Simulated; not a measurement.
# LaHg2: stress in a strained cell

Aim: deform LaHg2 (zz strain of +1 %) and compute stress, forces and field gradients with LAPW, PAW and all-electron datasets made for the crystal.

Computed with an electronic-structure code (DFT PBEsol, scalar-relativistic, unless a step's input says otherwise).

## (1) The structure to begin with

It takes space group P-3m1 (No. 164, trigonal). The conventional cell has a = 4.960 Å, b = 4.960 Å, c = 3.650 Å, α = 90.00°, β = 90.00°, γ = 120.00°. La (site symmetry -3m) is surrounded by 12 Hg at 3.30 to 3.50 Å and 2 La at 3.65 Å. Hg (site symmetry 3m) has 3 Hg at 2.89 Å and 3 La at 3.30 Å in its first shell of neighbours.

Structure file:

```cif
data_structure
_symmetry_space_group_name_H-M 'P-3m1'
_symmetry_Int_Tables_number 164
_cell_length_a 4.9600
_cell_length_b 4.9600
_cell_length_c 3.6500
_cell_angle_alpha 90.000
_cell_angle_beta 90.000
_cell_angle_gamma 120.000
_cell_volume 77.77
loop_
_atom_site_label
_atom_site_type_symbol
_atom_site_symmetry_multiplicity
_atom_site_Wyckoff_symbol
_atom_site_fract_x
_atom_site_fract_y
_atom_site_fract_z
_atom_site_occupancy
La1 La 1 a 0.00000 0.00000 0.00000 1
Hg1 Hg 2 d 0.33333 0.66667 0.45000 1
```

The file gives the conventional cell by its symmetry; the runs use the cell typed in the input.

Atoms are numbered in the order of the input: La1, Hg2, Hg3.

## (2) After the deformation

Space group P-3m1 before, P-3m1 after.

## (3) LAPW, all electrons

File input.yaml:

```yaml
crystal:
  lattice:
    - [4.9600017309, 0.0, 0.0]
    - [-2.4800008654, 4.2954875017, 0.0]
    - [0.0, 0.0, 3.6865]
  atoms:
    - { symbol: La, position: [0.0, 0.0, 0.0] }
    - { symbol: Hg, position: [0.3333333333, 0.6666666667, 0.45] }
    - { symbol: Hg, position: [0.6666666667, 0.3333333333, 0.55] }
kpoints:
  mp_grid: { grid: [10, 10, 11] }
  band_path:
    path:
      - [0.0, 0.0, 0.0]
      - [0.5, 0.0, 0.0]
      - [0.3333333333, 0.3333333333, 0.0]
      - [0.0, 0.0, 0.0]
      - [0.0, 0.0, 0.5]
      - [0.5, 0.0, 0.5]
      - [0.3333333333, 0.3333333333, 0.5]
      - [0.0, 0.0, 0.5]
      - [0.5, 0.0, 0.5]
    npoints: 5
scf:
  occupations: { method: fermi_dirac, width: 0.03 }
hamiltonian:
  xc: pbesol
  pseudopotentials: { kind: all_electron, lapw: { basis_error: 0.0005 } }
output:
  forces: true
  stress: true
  eigenvalues: true
```

Command:

```bash
> dft run input.yaml --threads 1 --pin off --max-ram 4096MiB --backend cpu --events-out ev --progress --plain --runs-dir out
```

What it wrote, shortened:

```text
LAPW: plane waves up to 8.364 Å⁻¹, error target 5.0e-4 eV per atom; small_component_spin mean_spin; La in spheres of 1.444 Å, 29 of its electrons in bands, Dirac shells []; Hg in spheres of 1.444 Å, 44 of its electrons in bands, Dirac shells []
[...]
Pseudopotentials: kind: all_electron
Pseudopotential: La, LAPW, valence charge 29, Koelling and Harmon's equation, gaussian nucleus
Pseudopotential: Hg, LAPW, valence charge 44, Koelling and Harmon's equation, gaussian nucleus
Functional definition: PBEsol
[...]
Crystal: 3 atoms, lattice volume = 78.543 Å³
Basis set: ecut = 266.5528153239804 eV, 777 PW (Γ), exchange–correlation at level 2
Bands: 71, of which v1, the nominal top of the filled ones, is band 59 counted from 1 (58 counted from 0)
Symmetry: 12 space group operations
Space group: P-3m1 (ITA 164), of the structure as read, at distance tolerance 4.3e-5 Å
k-points: 124 of 1100
[...]
SCF iter   1: F=—  HF=-1298391.015454 eV  |F-HF|=—  |Δ(HF+E_count)|=         —  Δρ=2.95e-2  dr2=2.00e0  ethr=1.70e-3  ⟨swp⟩=2.0  Hψ=52698  notcnv=0
[...]
the basis was enlarged: its passes take 45.0 KiB over the memory plan, 1 of 1 planned eigensolver slots
[...]
SCF iter   9: F=-1298389.963709 eV  HF=-1298389.963709 eV  |F-HF|=1.21e-8  |Δ(HF+E_count)|=   1.85e-7  Δρ=6.63e-6  dr2=2.48e-8  ethr=3.94e-10  ⟨swp⟩=3.0  Hψ=26255  notcnv=0
[...]
NSCF: frozen V_eff on 41 k-points
SCF converged after 9 iterations
Free energy (F): -1298389.963709 eV
[...]
E sigma→0 (E₀):  -1298389.959902 eV
Entropy (-TS):   -0.007614 eV (-2.538 meV/atom)
Fermi energy:    17.731106 eV
[...]
--- Forces (eV/Å), atoms counted from 1 ---
  atom   1  La     0.00000000    -0.00000000     0.00000000
  atom   2  Hg     0.00000000    -0.00000000     0.28139353
  atom   3  Hg    -0.00000000     0.00000000    -0.28139353
[...]
--- Stress (GPa, compression-positive) ---
       -0.697638       0.000000       0.000000
        0.000000      -0.697638      -0.000000
        0.000000      -0.000000      -2.143177
  P = ⅓ Tr σ = -1.1795 GPa (-11.795 kbar)
--- Band table (eV; the first three rows and the last of 124) ---
[...]
```

Wall time 2.8 min (1 thread of Intel Xeon Platinum 8259CL at 2.50GHz (Skylake/Cascade Lake), shared host); peak memory 1.2 GiB.

In short: pressure -1.18 GPa; no gap; largest force 0.281 eV/Å.

## (4) PAW with frozen cores

File input.yaml:

```yaml
crystal:
  lattice:
    - [4.9600017309, 0.0, 0.0]
    - [-2.4800008654, 4.2954875017, 0.0]
    - [0.0, 0.0, 3.6865]
  atoms:
    - { symbol: La, position: [0.0, 0.0, 0.0] }
    - { symbol: Hg, position: [0.3333333333, 0.6666666667, 0.45] }
    - { symbol: Hg, position: [0.6666666667, 0.3333333333, 0.55] }
kpoints:
  mp_grid: { grid: [10, 10, 11] }
scf:
  occupations: { method: fermi_dirac, width: 0.03 }
hamiltonian:
  xc: pbesol
  pseudopotentials: { kind: paw }
output:
  forces: true
  stress: true
  eigenvalues: true
  efg: { contact_densities: true }
  write_density: true
  write_potential: true
  elf: true
  volumetric_format: npy
```

Command:

```bash
> dft run input.yaml --threads 1 --pin off --max-ram 4096MiB --backend cpu --events-out ev --progress --plain --runs-dir out
```

What it wrote, shortened:

```text
La, Hg: output.efg is read without spin–orbit coupling, which moves field gradients at and beside such atoms by some per cent and up to a factor of two; PAW files take it under magnetization.noncollinear and magnetization.spin_orbit
[...]
Pseudopotentials: kind: paw
Pseudopotential: La, paw, valence charge 11, recommended cutoff 420 eV (normal)
Pseudopotential: Hg, paw, valence charge 20, recommended cutoff 420 eV (normal)
[... 1 set-up line as earlier in the session ...]
[...]
Crystal: 3 atoms, lattice volume = 78.543 Å³
Basis set: ecut = 420 eV, 1543 PW (Γ), exchange–correlation on 72×72×50 points (8 copies of the dense FFT grid, shifted against one another)
Bands: 31, of which v1, the nominal top of the filled ones, is band 26 counted from 1 (25 counted from 0)
[... 2 set-up lines as earlier in the session ...]
k-points: 124 of 1100
[...]
  atom   1  La    -0.00000000     0.00000000     0.00000000
  atom   2  Hg     0.00000000     0.00000000     0.28159168
  atom   3  Hg    -0.00000000    -0.00000000    -0.28159168
[...]
--- Stress (GPa, compression-positive) ---
       -0.712580       0.000000       0.000000
        0.000000      -0.712580      -0.000000
        0.000000      -0.000000      -2.155738
  P = ⅓ Tr σ = -1.1936 GPa (-11.936 kbar)
--- PAW observables at the nuclei: V_zz in 10²¹ V/m², potentials from the cell's mean, atoms counted from 1 ---
  atom   1  La V_zz =    +6.999204   η = 0.0000   by run symmetry: allowed
            electrostatic potential = -9879.694283 V   contact ρ = 2244030.894689 e/Å³
  atom   2  Hg V_zz =   +24.620735   η = 0.0000   by run symmetry: allowed
            electrostatic potential = -16795.112842 V   contact ρ = 14111819.849979 e/Å³
  atom   3  Hg V_zz =   +24.620735   η = 0.0000   by run symmetry: allowed
            electrostatic potential = -16795.112842 V   contact ρ = 14111819.849979 e/Å³
--- Band table (eV; the first three rows and the last of 124) ---
[...]
```

It took 21 s on 1 thread of Intel Xeon Platinum 8259CL at 2.50GHz (Skylake/Cascade Lake), shared host; peak memory 0.64 GiB.

Read from it: pressure -1.19 GPa; no gap; largest force 0.282 eV/Å; Vzz La1 7.00 (η = 0.00), Hg2 24.62 (η = 0.00) (10²¹ V/m²).

Density in a lattice plane of the grid's cell (edges 4.96 and 3.69 Å, at 0.000 of the third edge), which holds La.

Ten even steps from '0' (0.06 e/Å³) to '9' (1.66 e/Å³):
```
899963100000000000136999
999742000000000000024799
876421000000000000012467
332110000000000000001123
110000000000100000000001
000000000011111000000000
000000000011111000000000
000000000011111000000000
110000000000100000000001
332110000000000000001123
876421000000000000012467
999742000000000000024799
899963100000000000136999
889974100000000000147998
```
Columns run along the first of these edges and rows up along the second, over one cell in 24 and 14 even steps from the bottom left corner. Atoms in the plane (fractional): La at (0.00, 0.00).

ELF in the same plane.

Ten even steps from '0' (0.03) to '9' (0.84):
```
126998410011111001489962
779996200122222100269997
999963111222222211136999
876521112222222221112567
332111123332223332111123
000112233322222333221100
000112333322222333321100
000112233322222333221100
332111123332223332111123
876521112222222221112567
999963111222222211136999
779996200122222100269997
126998410011111001489962
004998410011111001489940
```
Columns run along the first of these edges and rows up along the second, over one cell in 24 and 14 even steps from the bottom left corner. Atoms in the plane (fractional): La at (0.00, 0.00).

Both are smooth fields of the valence electrons: close to the nuclei they are not physical.

## (5) Datasets made for this crystal

Edit input.yaml of step 4 so:

```diff
@@ -15,3 +15,3 @@
   xc: pbesol
-  pseudopotentials: { kind: paw }
+  pseudopotentials: { kind: all_electron, datasets: crystal }
 output:
@@ -21,5 +21 @@
   efg: { contact_densities: true }
-  write_density: true
-  write_potential: true
-  elf: true
-  volumetric_format: npy
```

Command:

```bash
> dft run input.yaml --threads 1 --pin off --max-ram 4096MiB --backend cpu --events-out ev --progress --plain --runs-dir out
```

What it wrote, shortened:

```text
[...]
band count auto-derived: 30 (N_el = 35.0; filled up to band 18; 22 by the electrons, moments and atoms)
La, Hg: output.efg is read without spin–orbit coupling, which moves field gradients at and beside such atoms by some per cent and up to a factor of two; PAW files take it under magnetization.noncollinear and magnetization.spin_orbit
[...]
[... 1 set-up line as earlier in the session ...]
Pseudopotential: La, paw, valence charge 11, recommended cutoff 260 eV (normal), Koelling and Harmon's equation, gaussian nucleus
Pseudopotential: Hg, paw, valence charge 12, recommended cutoff 260 eV (normal), Koelling and Harmon's equation, gaussian nucleus
[... 1 set-up line as earlier in the session ...]
[...]
Crystal: 3 atoms, lattice volume = 78.543 Å³
Basis set: ecut = 260 eV, 741 PW (Γ), exchange–correlation on 54×54×40 points (8 copies of the dense FFT grid, shifted against one another)
[...]
  atom   2  Hg     0.00000000    -0.00000000     0.28114196
  atom   3  Hg    -0.00000000     0.00000000    -0.28114196
[...]
--- Stress (GPa, compression-positive) ---
       -0.694510       0.000000       0.000000
       -0.000000      -0.694510      -0.000000
        0.000000      -0.000000      -2.142831
  P = ⅓ Tr σ = -1.1773 GPa (-11.773 kbar)
--- PAW observables at the nuclei: V_zz in 10²¹ V/m², potentials from the cell's mean, atoms counted from 1 ---
  atom   1  La V_zz =    +7.004006   η = 0.0000   by run symmetry: allowed
            electrostatic potential = -9877.520048 V   contact ρ = 2243579.376340 e/Å³
  atom   2  Hg V_zz =   +24.438070   η = 0.0000   by run symmetry: allowed
            electrostatic potential = -16792.049821 V   contact ρ = 14102845.940513 e/Å³
  atom   3  Hg V_zz =   +24.438070   η = 0.0000   by run symmetry: allowed
            electrostatic potential = -16792.049821 V   contact ρ = 14102845.940513 e/Å³
--- Band table (eV; the first three rows and the last of 124) ---
[... band rows left out ...]
[...]
```

Wall time 45 s (1 thread of Intel Xeon Platinum 8259CL at 2.50GHz (Skylake/Cascade Lake), shared host); peak memory 1 GiB.

Result: pressure -1.18 GPa; no gap; largest force 0.281 eV/Å; Vzz La1 7.00 (η = 0.00), Hg2 24.44 (η = 0.00) (10²¹ V/m²).

## (6) Side by side

Stress (GPa, compression positive):

| method | xx | yy | zz | yz | xz | xy |
| --- | --- | --- | --- | --- | --- | --- |
| LAPW | -0.70 | -0.70 | -2.14 | 0.00 | 0.00 | 0.00 |
| PAW | -0.71 | -0.71 | -2.16 | 0.00 | 0.00 | 0.00 |
| crystal datasets | -0.69 | -0.69 | -2.14 | 0.00 | 0.00 | 0.00 |

Forces (eV/Å):

| atom | LAPW x | LAPW y | LAPW z | PAW x | PAW y | PAW z | crystal datasets x | crystal datasets y | crystal datasets z |
| --- | --- | --- | --- | --- | --- | --- | --- | --- | --- |
| La1 | 0.000 | 0.000 | 0.000 | 0.000 | 0.000 | 0.000 | 0.000 | 0.000 | 0.000 |
| Hg2 | 0.000 | 0.000 | 0.281 | 0.000 | 0.000 | 0.282 | 0.000 | 0.000 | 0.281 |
| Hg3 | 0.000 | 0.000 | -0.281 | 0.000 | 0.000 | -0.282 | 0.000 | 0.000 | -0.281 |

| method | pressure (GPa) | largest force (eV/Å) | Vzz La1 (10²¹ V/m²) | Vzz Hg2 (10²¹ V/m²) | SCF cycles, by the record's count |
| --- | --- | --- | --- | --- | --- |
| LAPW | -1.18 | 0.281 | – | – | 9 |
| PAW | -1.19 | 0.282 | 7.00 | 24.62 | 6 |
| crystal datasets | -1.18 | 0.281 | 7.00 | 24.44 | 10 |

## (7) What came out

```
                                 quantity                                              value
                                 pressure  LAPW -1.18, PAW -1.19, crystal datasets -1.18 GPa
largest shear or deviatoric stress (LAPW)                                           0.96 GPa
```

**Reading.** The largest part of the stress beyond the pressure is 0.96 GPa in size, in the zz component; the atoms are carried along and not relaxed. No run of the undeformed cell stands beside it, so pressure and stress hold what the given cell had before the change, as far as its symmetry allows. PAW: stress within 0.02 GPa of LAPW, forces within 1 meV/Å. Crystal datasets: stress within 0.01 GPa of LAPW, forces within 1 meV/Å. Spin-orbit coupling is left out, though the cell holds Hg; in elements this heavy it can shift bands and gaps by tenths of an eV.
